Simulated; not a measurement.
# Eu(OMe)3 (C3H9EuO3): structure and electronic state

What does Eu(OMe)3 (C3H9EuO3) look like as a septet, and where do its frontier electrons sit?

Program: an electronic-structure code, Gaussian basis. Level of theory: UKS PBE0-D4/def2-TZVP. These are calculated values, not measurements.

Plan: relaxation at PBE-D4/def2-SVP; a search for the lowest solution at PBE0-D4/def2-SVP; a single point at PBE0-D4/def2-TZVP.

**1. Where the work starts**

16 atoms, charge 0, spin multiplicity 7.

Atoms are counted from 1 here; the program's logs count them from 0.

Angles: O2–Eu1–C3 27.5°, O2–Eu1–O7 108.8°, O2–Eu1–C8 127.1°, O2–Eu1–O12 108.3°, O2–Eu1–C13 84.7°, C3–Eu1–O7 81.7°, C3–Eu1–C8 99.7°, C3–Eu1–O12 111.7°, C3–Eu1–C13 82.7°, O7–Eu1–C8 24.1°, O7–Eu1–O12 104.1°, O7–Eu1–C13 96.2°, C8–Eu1–O12 82.6°, C8–Eu1–C13 82.8°, O12–Eu1–C13 29.3°, Eu1–O2–C3 110.1°, Eu1–C3–O2 42.4°, Eu1–C3–H4 101.6° and more.

As a file:

```xyz
16
C3H9EuO3
Eu    0.58008   -0.65571   -1.29502
O     2.09661   -0.99066    0.03514
C     2.24243    0.11136    0.88774
H     2.86648    0.89957    0.42531
H     2.74233   -0.21798    1.81087
H     1.25110    0.55201    1.17188
O     0.01909    1.29591   -1.17246
C    -1.33709    1.63813   -1.30155
H    -1.56770    1.97110   -2.32865
H    -1.56196    2.47305   -0.62091
H    -2.00076    0.78522   -1.03942
O    -1.06118   -1.68552   -0.66437
C    -1.05707   -1.56669    0.73178
H    -0.21889   -2.14178    1.18273
H    -2.00037   -1.97531    1.12315
H    -0.99311   -0.49269    1.05377
```

Eu takes a core potential in the def2 sets. No spin-orbit coupling is included.

The start is a GFN2-xTB geometry.

**2. Relaxation at PBE-D4/def2-SVP**

in.yaml reads:

```yaml
crystal:
  periodic: [false, false, false]
  atoms:
    - {symbol: Eu, position_ang: [0.580080, -0.655710, -1.295020]}
    - {symbol: O, position_ang: [2.096610, -0.990660, 0.035140]}
    - {symbol: C, position_ang: [2.242430, 0.111360, 0.887740]}
    - {symbol: H, position_ang: [2.866480, 0.899570, 0.425310]}
    - {symbol: H, position_ang: [2.742330, -0.217980, 1.810870]}
    - {symbol: H, position_ang: [1.251100, 0.552010, 1.171880]}
    - {symbol: O, position_ang: [0.019090, 1.295910, -1.172460]}
    - {symbol: C, position_ang: [-1.337090, 1.638130, -1.301550]}
    - {symbol: H, position_ang: [-1.567700, 1.971100, -2.328650]}
    - {symbol: H, position_ang: [-1.561960, 2.473050, -0.620910]}
    - {symbol: H, position_ang: [-2.000760, 0.785220, -1.039420]}
    - {symbol: O, position_ang: [-1.061180, -1.685520, -0.664370]}
    - {symbol: C, position_ang: [-1.057070, -1.566690, 0.731780]}
    - {symbol: H, position_ang: [-0.218890, -2.141780, 1.182730]}
    - {symbol: H, position_ang: [-2.000370, -1.975310, 1.123150]}
    - {symbol: H, position_ang: [-0.993110, -0.492690, 1.053770]}
basis:
  gaussian: {orbitals: def2-SVP}
magnetization: {spin_polarized: true, initial_magnetization: 6}
hamiltonian: {xc: pbe, dispersion: d4}
scf: {lower_state_search: "off"}
output: {orbitals: {seedname: orbitals}}
relax: {f_tol: 0.03, max_steps: 70}
```

Run with:

```
dft run in.yaml --threads 4 --pin off --events-out ev --progress --plain --max-ram 6963MiB
```

Output:

```text
Functional definition: PBE
  name "PBE"
  cite "Perdew, Burke & Ernzerhof, Phys. Rev. Lett. 77, 3865 (1996) doi:10.1103/PhysRevLett.77.3865"
  parent pbe
  parameter kappa = 0.804
  parameter beta = 0.06672455060314922
  exchange = pbe_x(kappa = kappa, mu = beta*pi^2/3)
  correlation = pbe_c(beta = beta)
these checks for a lower state are left out or cut short: stability, starts, cluster_reference, orbital_swaps, neighbouring_geometries, increment
basis functions trapped inside cores are left out: 1
2121 factors; their error is unknown
mean field evaluation 1: about -28684.8898 eV, gradient 8.6e1 eV
mean field evaluation 2: about -27342.3865 eV, gradient 7.8e2 eV
mean field evaluation 4: about -28709.5692 eV, gradient 3.0e1 eV
mean field evaluation 8: about -28713.6201 eV, gradient 5.7e0 eV
mean field evaluation 16: about -28713.6808 eV, gradient 1.4e-1 eV
mean field evaluation 32: about -28713.6810 eV, gradient 2.2e-5 eV
mean field -28713.68096372 eV, -1055.2083125847 hartree, gradient 6.2e-6 eV, S^2 12.215890; 0 other end points of the search recorded, 0 dependent functions left out
the calculation of the forces begins
reference -28713.68105594 eV, -1055.2083159737 hartree; 46, 40 occupied and 160, 166 virtual orbitals, 2121 factors
relax step   1: F+E_penalty+E_count = -28714.02839406 eV  Δ(F+E_penalty+E_count) = +0.000e0 eV  max|allowed force component| = 2.444e0 eV/Å  Δτ_max = 0.0000 Å  (31 SCF iters, accepted)
these checks for a lower state are left out or cut short: stability, starts, cluster_reference, orbital_swaps, neighbouring_geometries, increment
basis functions trapped inside cores are left out: 1
2121 factors; their error is unknown
mean field -28714.21797319 eV, -1055.2280473189 hartree, gradient 2.2e-6 eV, S^2 12.329253; 0 other end points of the search recorded, 0 dependent functions left out
the calculation of the forces begins
reference -28714.21806294 eV, -1055.2280506169 hartree; 46, 40 occupied and 160, 166 virtual orbitals, 2121 factors
relax step   2: F+E_penalty+E_count = -28714.54118457 eV  Δ(F+E_penalty+E_count) = -5.128e-1 eV  max|allowed force component| = 6.574e-1 eV/Å  Δτ_max = 0.1935 Å  (54 SCF iters, accepted)
these checks for a lower state are left out or cut short: stability, starts, cluster_reference, orbital_swaps, neighbouring_geometries, increment
basis functions trapped inside cores are left out: 1
2121 factors; their error is unknown
mean field -28714.36140334 eV, -1055.2333182797 hartree, gradient 1.9e-6 eV, S^2 12.354270; 0 other end points of the search recorded, 0 dependent functions left out
the calculation of the forces begins
reference -28714.36149080 eV, -1055.2333214937 hartree; 46, 40 occupied and 160, 166 virtual orbitals, 2121 factors
relax step   3: F+E_penalty+E_count = -28714.67158052 eV  Δ(F+E_penalty+E_count) = -1.304e-1 eV  max|allowed force component| = 7.174e-1 eV/Å  Δτ_max = 0.1931 Å  (56 SCF iters, accepted)
[... from here on, the SCF cycles and remarks between the steps are left out ...]
relax step   4: F+E_penalty+E_count = -28714.78007140 eV  Δ(F+E_penalty+E_count) = -1.085e-1 eV  max|allowed force component| = 7.674e-1 eV/Å  Δτ_max = 0.1936 Å  (49 SCF iters, accepted)
relax step   5: F+E_penalty+E_count = -28714.91548417 eV  Δ(F+E_penalty+E_count) = -1.354e-1 eV  max|allowed force component| = 2.421e-1 eV/Å  Δτ_max = 0.2000 Å  (55 SCF iters, accepted)
relax step   6: F+E_penalty+E_count = -28714.98351735 eV  Δ(F+E_penalty+E_count) = -6.803e-2 eV  max|allowed force component| = 3.310e-1 eV/Å  Δτ_max = 0.1928 Å  (56 SCF iters, accepted)
relax step   7: F+E_penalty+E_count = -28715.02873019 eV  Δ(F+E_penalty+E_count) = -4.521e-2 eV  max|allowed force component| = 3.513e-1 eV/Å  Δτ_max = 0.1962 Å  (54 SCF iters, accepted)
relax step   8: F+E_penalty+E_count = -28715.06975225 eV  Δ(F+E_penalty+E_count) = -4.102e-2 eV  max|allowed force component| = 3.524e-1 eV/Å  Δτ_max = 0.1949 Å  (49 SCF iters, accepted)
relax step   9: F+E_penalty+E_count = -28715.11516146 eV  Δ(F+E_penalty+E_count) = -4.541e-2 eV  max|allowed force component| = 2.701e-1 eV/Å  Δτ_max = 0.1984 Å  (44 SCF iters, accepted)
relax step  10: F+E_penalty+E_count = -28715.15436764 eV  Δ(F+E_penalty+E_count) = -3.921e-2 eV  max|allowed force component| = 2.686e-1 eV/Å  Δτ_max = 0.1950 Å  (50 SCF iters, accepted)
relax step  11: F+E_penalty+E_count = -28715.18562171 eV  Δ(F+E_penalty+E_count) = -3.125e-2 eV  max|allowed force component| = 3.264e-1 eV/Å  Δτ_max = 0.1950 Å  (40 SCF iters, accepted)
relax step  12: F+E_penalty+E_count = -28715.21503968 eV  Δ(F+E_penalty+E_count) = -2.942e-2 eV  max|allowed force component| = 2.764e-1 eV/Å  Δτ_max = 0.1952 Å  (48 SCF iters, accepted)
relax step  13: F+E_penalty+E_count = -28715.23257324 eV  Δ(F+E_penalty+E_count) = -1.753e-2 eV  max|allowed force component| = 2.719e-1 eV/Å  Δτ_max = 0.1948 Å  (50 SCF iters, accepted)
relax step  14: F+E_penalty+E_count = -28715.25013904 eV  Δ(F+E_penalty+E_count) = -1.757e-2 eV  max|allowed force component| = 1.976e-1 eV/Å  Δτ_max = 0.1594 Å  (48 SCF iters, accepted)
relax step  15: F+E_penalty+E_count = -28715.25755538 eV  Δ(F+E_penalty+E_count) = -7.416e-3 eV  max|allowed force component| = 2.410e-1 eV/Å  Δτ_max = 0.1803 Å  (57 SCF iters, accepted)
relax step  16: F+E_penalty+E_count = -28715.26780604 eV  Δ(F+E_penalty+E_count) = -1.025e-2 eV  max|allowed force component| = 1.050e-1 eV/Å  Δτ_max = 0.0647 Å  (45 SCF iters, accepted)
relax step  17: F+E_penalty+E_count = -28715.27271855 eV  Δ(F+E_penalty+E_count) = -4.913e-3 eV  max|allowed force component| = 6.855e-2 eV/Å  Δτ_max = 0.1035 Å  (51 SCF iters, accepted)
relax step  18: F+E_penalty+E_count = -28715.27524849 eV  Δ(F+E_penalty+E_count) = -2.530e-3 eV  max|allowed force component| = 1.440e-1 eV/Å  Δτ_max = 0.1443 Å  (58 SCF iters, accepted)
relax step  19: F+E_penalty+E_count = -28715.27750398 eV  Δ(F+E_penalty+E_count) = -2.255e-3 eV  max|allowed force component| = 7.120e-2 eV/Å  Δτ_max = 0.0367 Å  (44 SCF iters, accepted)
relax step  20: F+E_penalty+E_count = -28715.27860193 eV  Δ(F+E_penalty+E_count) = -1.098e-3 eV  max|allowed force component| = 2.304e-2 eV/Å  Δτ_max = 0.0609 Å  (42 SCF iters, accepted)
relax step  21: F+E_penalty+E_count = -28715.27918417 eV  Δ(F+E_penalty+E_count) = -5.822e-4 eV  max|allowed force component| = 3.672e-2 eV/Å  Δτ_max = 0.0865 Å  (44 SCF iters, accepted)
these checks for a lower state are left out or cut short: stability, starts, cluster_reference, orbital_swaps, neighbouring_geometries, increment
basis functions trapped inside cores are left out: 1
2121 factors; their error is unknown
mean field -28715.03403844 eV, -1055.2580371636 hartree, gradient 3.5e-6 eV, S^2 12.350309; 0 other end points of the search recorded, 0 dependent functions left out
the calculation of the forces begins
reference -28715.03412604 eV, -1055.2580403828 hartree; 46, 40 occupied and 160, 166 virtual orbitals, 2121 factors
relax step  22: F+E_penalty+E_count = -28715.27940185 eV  Δ(F+E_penalty+E_count) = -2.177e-4 eV  max|allowed force component| = 1.763e-2 eV/Å  Δτ_max = 0.0249 Å  (41 SCF iters, accepted)
Total energy: -28715.27948945 eV, -1055.2670573219 hartree
Atom 0 at     0.012267    -0.019130    -0.030028 Å, force     0.004581     0.008020    -0.003991 eV/Å
Atom 1 at     2.046226     0.286955     0.565022 Å, force     0.017630    -0.000367     0.009051 eV/Å
Atom 2 at     3.353405     0.488251     0.960177 Å, force    -0.008983     0.003226    -0.004041 eV/Å
Atom 3 at     3.944178     1.056229     0.195393 Å, force    -0.006360    -0.003376     0.003651 eV/Å
Atom 4 at     3.905772    -0.474983     1.112311 Å, force    -0.007320     0.003038    -0.001618 eV/Å
Atom 5 at     3.439889     1.061641     1.918181 Å, force    -0.003923    -0.005314    -0.008674 eV/Å
Atom 6 at    -0.951930     1.398413    -1.313083 Å, force    -0.011742     0.012978    -0.011515 eV/Å
Atom 7 at    -1.578050     2.316588    -2.131905 Å, force    -0.000636    -0.007740     0.010108 eV/Å
Atom 8 at    -1.362412     2.155370    -3.218707 Å, force     0.001918    -0.002445     0.005799 eV/Å
Atom 9 at    -1.279026     3.370934    -1.897992 Å, force     0.002977    -0.006250     0.000848 eV/Å
Atom 10 at    -2.693545     2.289254    -2.022917 Å, force     0.011275    -0.004820     0.001421 eV/Å
Atom 11 at    -1.073380    -1.713368     0.700369 Å, force    -0.012559    -0.011755     0.006815 eV/Å
Atom 12 at    -1.780056    -2.796850     1.181696 Å, force     0.004111     0.004583    -0.001170 eV/Å
Atom 13 at    -1.105092    -3.633761     1.498670 Å, force    -0.000316     0.004269    -0.001395 eV/Å
Atom 14 at    -2.464832    -3.237283     0.411721 Å, force     0.004244     0.005552     0.001983 eV/Å
Atom 15 at    -2.413424    -2.548249     2.071082 Å, force     0.005101     0.000401    -0.007271 eV/Å
Dipole moment:     0.006237    -0.012266    -0.013973 e Å
Checks for a lower state left out: stability, starts, cluster_reference, orbital_swaps, neighbouring_geometries, increment
```

Run time: 2.5 min. Hardware: 4 threads of Arm Neoverse V1, shared host.

Relaxation path:

```
step  energy from step 1 (eV)  largest force component (eV/Å)
   1                   0.0000                          2.4444
   2                  -0.5128                          0.6574
   3                  -0.6432                          0.7174
   4                  -0.7517                          0.7674
   5                  -0.8871                          0.2421
   6                  -0.9551                          0.3310
   7                  -1.0003                          0.3513
   8                  -1.0414                          0.3524
   9                  -1.0868                          0.2701
  10                  -1.1260                          0.2686
  11                  -1.1572                          0.3264
  12                  -1.1866                          0.2764
  13                  -1.2042                          0.2719
  14                  -1.2217                          0.1976
  15                  -1.2292                          0.2410
  16                  -1.2394                          0.1050
  17                  -1.2443                          0.0686
  18                  -1.2469                          0.1440
  19                  -1.2491                          0.0712
  20                  -1.2502                          0.0230
  21                  -1.2508                          0.0367
  22                  -1.2510                          0.0176
```

The force was under the threshold of 0.03 eV/Å already at step 20, but the program went on to step 22.

Close pairs (by a distance rule), those that changed most:

```
   bond  before (Å)  after (Å)  change (Å)
 Eu1–H6       2.827      4.088      +1.261
Eu1–H16       2.832      4.086      +1.254
Eu1–C13       2.760      3.521      +0.761
 Eu1–C3       2.849      3.522      +0.673
 Eu1–C8       2.990      3.522      +0.532
 Eu1–O7       2.034      2.141      +0.107
Eu1–O12       2.038      2.141      +0.103
 Eu1–O2       2.045      2.141      +0.096
```

Contacts that opened: Eu1–C3 2.85 to 3.52 Å, Eu1–C8 2.99 to 3.52 Å, Eu1–C13 2.76 to 3.52 Å.

Bonds by kind at the end (by distance):

```
bond  count  shortest (Å)  longest (Å)
Eu–O      3         2.141        2.141
 C–O      3         1.380        1.380
 C–H      9         1.120        1.121
```

**3. Searching for the lowest solution, PBE0-D4/def2-SVP**

start.molden holds the orbitals of an earlier run on this state, given as this run's starting guess.

in.yaml reads:

```yaml
crystal:
  periodic: [false, false, false]
  atoms:
    - {symbol: Eu, position_ang: [0.012267, -0.019130, -0.030028]}
    - {symbol: O, position_ang: [2.046226, 0.286955, 0.565022]}
    - {symbol: C, position_ang: [3.353405, 0.488251, 0.960177]}
    - {symbol: H, position_ang: [3.944178, 1.056229, 0.195393]}
    - {symbol: H, position_ang: [3.905772, -0.474983, 1.112311]}
    - {symbol: H, position_ang: [3.439889, 1.061641, 1.918181]}
    - {symbol: O, position_ang: [-0.951930, 1.398413, -1.313083]}
    - {symbol: C, position_ang: [-1.578050, 2.316588, -2.131905]}
    - {symbol: H, position_ang: [-1.362412, 2.155370, -3.218707]}
    - {symbol: H, position_ang: [-1.279026, 3.370934, -1.897992]}
    - {symbol: H, position_ang: [-2.693545, 2.289254, -2.022917]}
    - {symbol: O, position_ang: [-1.073380, -1.713368, 0.700369]}
    - {symbol: C, position_ang: [-1.780056, -2.796850, 1.181696]}
    - {symbol: H, position_ang: [-1.105092, -3.633761, 1.498670]}
    - {symbol: H, position_ang: [-2.464832, -3.237283, 0.411721]}
    - {symbol: H, position_ang: [-2.413424, -2.548249, 2.071082]}
basis:
  gaussian: {orbitals: def2-SVP, initial_orbitals: start.molden}
magnetization: {spin_polarized: true, initial_magnetization: 6}
hamiltonian: {xc: pbe0, dispersion: d4}
output: {orbitals: {seedname: orbitals}}
```

The command is unchanged.

Output, cut to the lines that bear on the results:

```text
Functional definition: PBE0
  name "PBE0"
  cite "Adamo & Barone, J. Chem. Phys. 110, 6158 (1999) doi:10.1063/1.478522"
  cite "Perdew, Burke & Ernzerhof, Phys. Rev. Lett. 77, 3865 (1996) doi:10.1103/PhysRevLett.77.3865"
  parent pbe
[...]
basis functions trapped inside cores are left out: 1
1961 factors; integrals over basis functions are off by at most 1.2e-3 eV
[...]
mean field -28712.86424212 eV, -1055.1782986195 hartree, gradient 6.4e-6 eV, S^2 12.177170; 7 other end points of the search recorded, 0 dependent functions left out
reference -28712.86430746 eV, -1055.1783010205 hartree; 46, 40 occupied and 160, 166 virtual orbitals, 1961 factors
Total energy: -28713.07452585 eV, -1055.1860264040 hartree
```

It took 67 s on 4 threads of Arm Neoverse V1, shared host; peak memory 1.1 GiB.

HOMO -6.81 eV, LUMO -4.00 eV (over both spins); ⟨S²⟩ 12.177 (pure: 12.00). Doubts: spin contamination.

**4. Single point, PBE0-D4/def2-TZVP**

Edit in.yaml of step 3 so:

```diff
@@ -20,5 +20,6 @@
 basis:
-  gaussian: {orbitals: def2-SVP, initial_orbitals: start.molden}
+  gaussian: {orbitals: def2-TZVP, initial_orbitals: start.molden}
 magnetization: {spin_polarized: true, initial_magnetization: 6}
 hamiltonian: {xc: pbe0, dispersion: d4}
+scf: {omitted_lower_state_checks: [starts]}
 output: {orbitals: {seedname: orbitals}}
```

Launched as before.

Output, cut to the lines that bear on the results:

```text
Functional definition: PBE0
  name "PBE0"
  cite "Adamo & Barone, J. Chem. Phys. 110, 6158 (1999) doi:10.1063/1.478522"
  cite "Perdew, Burke & Ernzerhof, Phys. Rev. Lett. 77, 3865 (1996) doi:10.1103/PhysRevLett.77.3865"
  parent pbe
[...]
basis functions trapped inside cores are left out: 1
2361 factors; their error is unknown
[...]
mean field -28724.44355984 eV, -1055.6038306971 hartree, gradient 1.8e-6 eV, S^2 12.120193; 0 other end points of the search recorded, 0 dependent functions left out
reference -28724.44362474 eV, -1055.6038330821 hartree; 46, 40 occupied and 286, 292 virtual orbitals, 2361 factors
Total energy: -28724.65384313 eV, -1055.6115584655 hartree
Checks for a lower state left out: starts
```

It took 92 s on 4 threads of Arm Neoverse V1, shared host; peak memory 2.7 GiB.

From the report: HOMO -7.02 eV, LUMO -4.06 eV (over both spins); ⟨S²⟩ 12.120 (pure: 12.00).

Mulliken charges, from this run's orbitals:

Eu1 1.46; O2 -0.61; C3 -0.18; H4 0.10; H5 0.10; H6 0.10; O7 -0.61; C8 -0.18; H9 0.10; H10 0.10; H11 0.10; O12 -0.61; C13 -0.18; H14 0.10; H15 0.10; H16 0.10

Mulliken spin populations:

Eu1 6.27; O2 -0.08; C3 0.00; H4 -0.01; H5 0.00; H6 0.00; O7 -0.08; C8 0.00; H9 0.00; H10 -0.01; H11 -0.01; O12 -0.08; C13 0.00; H14 -0.01; H15 0.00; H16 0.00

Largest Mayer bond orders: O2–C3 1.03; O7–C8 1.03; O12–C13 1.03; C3–H6 0.96; C8–H9 0.96; C3–H5 0.96; C13–H15 0.96; C13–H16 0.96; C8–H11 0.96; C3–H4 0.96.

**5. Outcome**

```
                                         quantity                     value
                                      point group                        C1
                     near neighbours of the metal  O 2.14, O 2.14, O 2.14 Å
HOMO, LUMO at PBE0-D4/def2-TZVP (over both spins)           -7.02, -4.06 eV
                                             ⟨S²⟩                    12.120
charge on the metal (Mulliken, PBE0-D4/def2-TZVP)                   +1.46 e
                     spin on the metal (Mulliken)                      6.27
                        dipole at PBE-D4/def2-SVP                    0.09 D
```

The molecule keeps its bonding pattern by the stored test; the atoms moved 1.59 Å (rms), and the angle Eu1–O12–C13 went from 105° to 179°. Of 6 unpaired electrons, 6.27 sit on the metal by Mulliken's count, more than all: the ligands carry opposite spin. No usable vibrations, so a minimum isn't proven. Whether this spin is the lowest isn't tested here. The point group is read from a loosely relaxed geometry; soft torsions can leave it below the true symmetry.
